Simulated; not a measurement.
# Cu: stress in a strained cell

Cu is deformed so: equal xy, yz and zx engineering shear strains of -2 %. What stress and forces result, by LAPW, PAW and all-electron datasets made for the crystal?

Program: an electronic-structure code. Level of theory: DFT PBEsol, scalar-relativistic. These are calculated values, not measurements.

### 1 The starting structure

It takes space group Fm-3m (No. 225, cubic). The conventional cell has a = 3.615 Å, b = 3.615 Å, c = 3.615 Å, α = 90.00°, β = 90.00°, γ = 90.00°. Cu (site symmetry m-3m) has 12 Cu at 2.56 Å as nearest neighbours.

As a file:

```
CELL_PARAMETERS angstrom
0.00000 1.80750 1.80750
1.80750 0.00000 1.80750
1.80750 1.80750 0.00000
ATOMIC_POSITIONS crystal
Cu 0.00000 0.00000 0.00000
```

### 2 The deformed structure

Space group Fm-3m before, R-3m after.

### 3 Full-potential LAPW

Contents of input.yaml:

```yaml
crystal:
  lattice:
    - [-0.03615, 1.789425, 1.789425]
    - [1.789425, -0.03615, 1.789425]
    - [1.789425, 1.789425, -0.03615]
  atoms:
    - { symbol: Cu, position: [0.0, 0.0, 0.0] }
kpoints:
  mp_grid: { grid: [17, 17, 17] }
  band_path:
    path:
      - [0.0, 0.0, 0.0]
      - [0.5, 0.5, 0.5]
      - [0.2551801333, 0.5, 0.7448198667]
      - [-0.2551801333, 0.2551801333, 0.5]
      - [0.0, 0.0, 0.5]
      - [0.0, 0.0, 0.0]
      - [-0.3775900666, 0.0, 0.3775900666]
      - [0.0, 0.3775900666, 0.6224099334]
      - [0.0, 0.5, 0.5]
    npoints: 5
scf:
  occupations: { method: fermi_dirac, width: 0.03 }
hamiltonian:
  xc: pbesol
  pseudopotentials: { kind: all_electron, lapw: { basis_error: 0.00025 } }
output:
  forces: true
  stress: true
  eigenvalues: true
```

Launch:

```bash
> dft run input.yaml --threads 1 --pin off --max-ram 3072MiB --backend cpu --events-out ev --progress --plain --runs-dir out
```

Log (excerpt; [...] marks lines left out):

```text
LAPW: plane waves up to 9.565 Å⁻¹, error target 2.5e-4 eV per atom; small_component_spin mean_spin; Cu in spheres of 1.265 Å, 19 of its electrons in bands, Dirac shells []
[...]
Pseudopotentials: kind: all_electron
Pseudopotential: Cu, LAPW, valence charge 19, Koelling and Harmon's equation, gaussian nucleus
Functional definition: PBEsol
[...]
Crystal: 1 atoms, lattice volume = 11.807 Å³
Basis set: ecut = 348.541071957325 eV, 169 PW (Γ), exchange–correlation at level 2
Bands: 14, of which v1, the nominal top of the filled ones, is band 10 counted from 1 (9 counted from 0)
Symmetry: 12 space group operations
Space group: R-3m (ITA 166), of the structure as read, at distance tolerance 2.3e-5 Å
k-points: 489 of 4913
[...]
SCF iter   1: F=—  HF=-44998.867205 eV  |F-HF|=—  |Δ(HF+E_count)|=         —  Δρ=5.02e-2  dr2=1.42e-1  ethr=7.43e-4  ⟨swp⟩=2.6  Hψ=48690  notcnv=0
[...]
SCF iter   7: F=-44997.884620 eV  HF=-44997.884620 eV  |F-HF|=4.11e-8  |Δ(HF+E_count)|=   4.39e-8  Δρ=5.49e-6  dr2=2.37e-9  ethr=4.29e-10  ⟨swp⟩=2.5  Hψ=18868  notcnv=0
[...]
NSCF: frozen V_eff on 41 k-points
SCF converged after 7 iterations
Free energy (F): -44997.884620 eV
[...]
E sigma→0 (E₀):  -44997.884133 eV
Entropy (-TS):   -0.000973 eV (-0.973 meV/atom)
Fermi energy:    16.478070 eV
[...]
--- Forces (eV/Å), atoms counted from 1 ---
  atom   1  Cu    -0.00000000    -0.00000000     0.00000000
[...]
--- Stress (GPa, compression-positive) ---
       -6.395186       1.320826       1.320826
        1.320826      -6.395186       1.320826
        1.320826       1.320826      -6.395186
  P = ⅓ Tr σ = -6.3952 GPa (-63.952 kbar)
--- Band table (eV; the first three rows and the last of 489) ---
  k-point 0: bands = ["-95.8282", "-53.2991", "-53.2906", "-53.2906", "6.9863", "13.3604", "13.3604", "13.5283", "14.2703", "14.2703", "38.8893", "41.1163", "41.1163", "42.7412"]
[...]
```

It took 39 s on 1 thread of Arm Neoverse V2, shared host; peak memory 0.64 GiB.

Result: pressure -6.40 GPa; no gap.

### 4 PAW on the default files

Contents of input.yaml:

```yaml
crystal:
  lattice:
    - [-0.03615, 1.789425, 1.789425]
    - [1.789425, -0.03615, 1.789425]
    - [1.789425, 1.789425, -0.03615]
  atoms:
    - { symbol: Cu, position: [0.0, 0.0, 0.0] }
kpoints:
  mp_grid: { grid: [17, 17, 17] }
scf:
  occupations: { method: fermi_dirac, width: 0.03 }
hamiltonian:
  xc: pbesol
  pseudopotentials: { kind: paw }
output:
  forces: true
  stress: true
  eigenvalues: true
  efg: { contact_densities: true }
```

Launch:

```bash
> dft run input.yaml --threads 1 --pin off --max-ram 3072MiB --backend cpu --events-out ev --progress --plain --runs-dir out
```

Log (excerpt; [...] marks lines left out):

```text
[...]
Pseudopotentials: kind: paw
Pseudopotential: Cu, paw, valence charge 19, recommended cutoff 420 eV (normal)
[... 1 set-up line as earlier in the session ...]
[...]
Crystal: 1 atoms, lattice volume = 11.807 Å³
Basis set: ecut = 420 eV, 253 PW (Γ), exchange–correlation on 36×36×36 points (8 copies of the dense FFT grid, shifted against one another)
Bands: 14, of which v1, the nominal top of the filled ones, is band 10 counted from 1 (9 counted from 0)
[... 2 set-up lines as earlier in the session ...]
k-points: 489 of 4913
[...]
SCF iter   1: F=—  HF=-6588.765412 eV  |F-HF|=—  |Δ(HF+E_count)|=         —  Δρ=2.13e-2  dr2=2.80e-2  ethr=1.77e-3  ⟨swp⟩=5.4  Hψ=34845  notcnv=0
[...]
SCF iter   6: F=-6588.758968 eV  HF=-6588.758968 eV  |F-HF|=9.09e-13  |Δ(HF+E_count)|=   1.84e-9  Δρ=1.91e-7  dr2=1.11e-12  ethr=7.44e-12  ⟨swp⟩=2.6  Hψ=23006  notcnv=0
[...]
SCF converged after 6 iterations
Free energy (F): -6588.758968 eV
[...]
E sigma→0 (E₀):  -6588.758482 eV
Entropy (-TS):   -0.000973 eV (-0.973 meV/atom)
Fermi energy:    16.638918 eV
[...]
--- Forces (eV/Å), atoms counted from 1 ---
  atom   1  Cu    -0.00000000     0.00000000    -0.00000000
[...]
--- Stress (GPa, compression-positive) ---
       -6.392039       1.325395       1.325395
        1.325395      -6.392039       1.325395
        1.325395       1.325395      -6.392039
  P = ⅓ Tr σ = -6.3920 GPa (-63.920 kbar)
--- PAW observables at the nuclei: V_zz in 10²¹ V/m², potentials from the cell's mean, atoms counted from 1 ---
  atom   1  Cu V_zz =    +0.050255   η = 0.0000   by run symmetry: allowed
            electrostatic potential = -3761.400185 V   contact ρ = 147256.299266 e/Å³
--- Band table (eV; the first three rows and the last of 489) ---
  k-point 0: bands = ["-95.6709", "-53.1395", "-53.1296", "-53.1296", "7.1411", "13.5196", "13.5196", "13.6867", "14.4299", "14.4299", "39.0520", "41.1856", "41.1856", "42.8035"]
[...]
```

Wall time 4.5 s (1 thread of Arm Neoverse V2, shared host); peak memory 0.38 GiB.

This run gives: pressure -6.39 GPa; no gap; Vzz Cu 0.05 (η = 0.00) (10²¹ V/m²).

### 5 Datasets made for this crystal

Changes to input.yaml since step 4:

```diff
@@ -13,3 +13,3 @@
   xc: pbesol
-  pseudopotentials: { kind: paw }
+  pseudopotentials: { kind: all_electron, datasets: crystal }
 output:
```

Launch:

```bash
> dft run input.yaml --threads 1 --pin off --max-ram 3072MiB --backend cpu --events-out ev --progress --plain --runs-dir out
```

Log (excerpt; [...] marks lines left out):

```text
[...]
[... 1 set-up line as earlier in the session ...]
Pseudopotential: Cu, paw, valence charge 19, recommended cutoff 300 eV (normal), Koelling and Harmon's equation, gaussian nucleus
[... 1 set-up line as earlier in the session ...]
[...]
Crystal: 1 atoms, lattice volume = 11.807 Å³
Basis set: ecut = 300 eV, 137 PW (Γ), exchange–correlation on 30×30×30 points (8 copies of the dense FFT grid, shifted against one another)
Bands: 10, of which v1, the nominal top of the filled ones, is band 6 counted from 1 (5 counted from 0)
[... 2 set-up lines as earlier in the session ...]
k-points: 489 of 4913
[...]
SCF iter   1: F=—  HF=-44998.827158 eV  |F-HF|=—  |Δ(HF+E_count)|=         —  Δρ=2.01e-1  dr2=3.72e0  ethr=3.35e-2  ⟨swp⟩=2.0  Hψ=28051  notcnv=0
[...]
Fermi energy:    16.478186 eV
[...]
  The terms above E_closure are by the made datasets' own strengths, without shells solved beside the bands.
--- Forces (eV/Å), atoms counted from 1 ---
  atom   1  Cu    -0.00000000    -0.00000000    -0.00000000
[...]
--- Stress (GPa, compression-positive) ---
       -6.395872       1.321133       1.321133
        1.321133      -6.395872       1.321133
        1.321133       1.321133      -6.395872
  P = ⅓ Tr σ = -6.3959 GPa (-63.959 kbar)
  It holds what live shells' own plane waves past their cutoff add
--- PAW observables at the nuclei: V_zz in 10²¹ V/m², potentials from the cell's mean, atoms counted from 1 ---
  atom   1  Cu V_zz =    +0.045845   η = 0.0000   by run symmetry: allowed
            electrostatic potential = -3759.911643 V   contact ρ = 147326.687466 e/Å³
--- Band table (eV; the first three rows and the last of 489) ---
  k-point 0: bands = ["6.9863", "13.3607", "13.3607", "13.5287", "14.2703", "14.2703", "38.8893", "41.1163"]
[...]
```

Run time: 17 s. Hardware: 1 thread of Arm Neoverse V2, shared host; peak memory 0.53 GiB.

In short: pressure -6.40 GPa; no gap; Vzz Cu 0.05 (η = 0.00) (10²¹ V/m²).

### 6 Side by side

Stress (GPa, compression positive):

| method | xx | yy | zz | yz | xz | xy |
| --- | --- | --- | --- | --- | --- | --- |
| LAPW | -6.40 | -6.40 | -6.40 | 1.32 | 1.32 | 1.32 |
| PAW | -6.39 | -6.39 | -6.39 | 1.33 | 1.33 | 1.33 |
| crystal datasets | -6.40 | -6.40 | -6.40 | 1.32 | 1.32 | 1.32 |

| method | pressure (GPa) | Vzz Cu (10²¹ V/m²) | SCF cycles, all passes |
| --- | --- | --- | --- |
| LAPW | -6.40 | – | 7 |
| PAW | -6.39 | 0.05 | 6 |
| crystal datasets | -6.40 | 0.05 | 9 |

### 7 Results

```
                                 quantity                                              value
                                 pressure  LAPW -6.40, PAW -6.39, crystal datasets -6.40 GPa
largest shear or deviatoric stress (LAPW)                                           1.32 GPa
```

What this shows: The largest part of the stress beyond the pressure is 1.32 GPa in size. No run of the undeformed cell stands beside it, so the pressure holds what the given cell had before the change. PAW: stress within 0.01 GPa of LAPW. Crystal datasets: stress within 0.01 GPa of LAPW.
